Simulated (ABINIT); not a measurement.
Write the native input for ABINIT 10.8.3 (patched build) that does the following.

| Property | Result |
| --- | --- |
| Task | band structure |
| Functional | PBE |
| Potentials or basis | JTH PAW PBE v2.0 |
| Cutoff | 626 eV |
| k mesh | 10 × 10 × 10 |
| Occupations | fermi-dirac, width 0.05 eV |
| Spin | no spin polarisation |
| Fine-grid cutoff | 1224.51 eV |

The system is HfB.

```
Hf B
1.0
     0.00000    2.31000    2.31000
     2.31000    0.00000    2.31000
     2.31000    2.31000    0.00000
Hf B
1 1
Direct
  0.50000 0.50000 0.50000
  0.00000 0.00000 0.00000
```

These files were run (other wordings do the same):

run.abi

```
# Datasets: ground state, then fixed potential
ndtset 2

# Pseudopotentials
pp_dirpath "./"
pseudos "Hf.GGA_PBE-JTH.xml, B.GGA_PBE-JTH.xml"

# Structure
acell 3*1.0
rprim
     0.0000000000     4.3652673479     4.3652673479
     4.3652673479     0.0000000000     4.3652673479
     4.3652673479     4.3652673479     0.0000000000
ntypat 2
znucl 72 5
natom 2
typat 1 2
xred
     0.5000000000     0.5000000000     0.5000000000
     0.0000000000     0.0000000000     0.0000000000

# Plane-wave basis
ecut 23.0
pawecutdg 45.0
pawxcdev 0

# Exchange and correlation
ixc 11

# Bands and occupations
occopt 3
tsmear 0.05 eV

# SCF cycle
nstep 100

# Output
iomode 3
prtwf 0
prteig 0
prtebands 0
enunit 1
prtden1 1

# Dataset 1
kptopt1 1
ngkpt1 10 10 10
nshiftk1 1
shiftk1 0.0 0.0 0.0
nband1 12
tolvrs1 1.0e-9

# Dataset 2: bands along G-X-W-K-G-L-U-W-L-K
iscf2 -2
getden2 1
nband2 18
nbdbuf2 4
tolwfr2 1.0e-11
kptopt2 -9
ndivsm2 5
prteig2 1
kptbounds2
     0.0000000000     0.0000000000     0.0000000000
     0.5000000000     0.0000000000     0.5000000000
     0.5000000000     0.2500000000     0.7500000000
     0.3750000000     0.3750000000     0.7500000000
     0.0000000000     0.0000000000     0.0000000000
     0.5000000000     0.5000000000     0.5000000000
     0.6250000000     0.2500000000     0.6250000000
     0.5000000000     0.2500000000     0.7500000000
     0.5000000000     0.5000000000     0.5000000000
     0.3750000000     0.3750000000     0.7500000000
```

Potentials or basis: JTH PAW PBE v2.0.

Command:

```bash
$ abinit run.abi > log 2>&1
```

It gave:

```json
{
  "Pressure": "30.6 GPa",
  "Band gap on the k mesh": "none (metal or under the smearing width)",
  "Valence electrons inside the program's atomic spheres": "Hf 9.77; B 1.84"
}
```

Caveat: the pressure on the cell as given is tens of GPa; spin-orbit coupling is left out, which moves the levels of the heavy elements.

Wall time 43 s on 1 thread of Arm Neoverse V1, with other jobs on the host, peak memory 0.13 GiB.
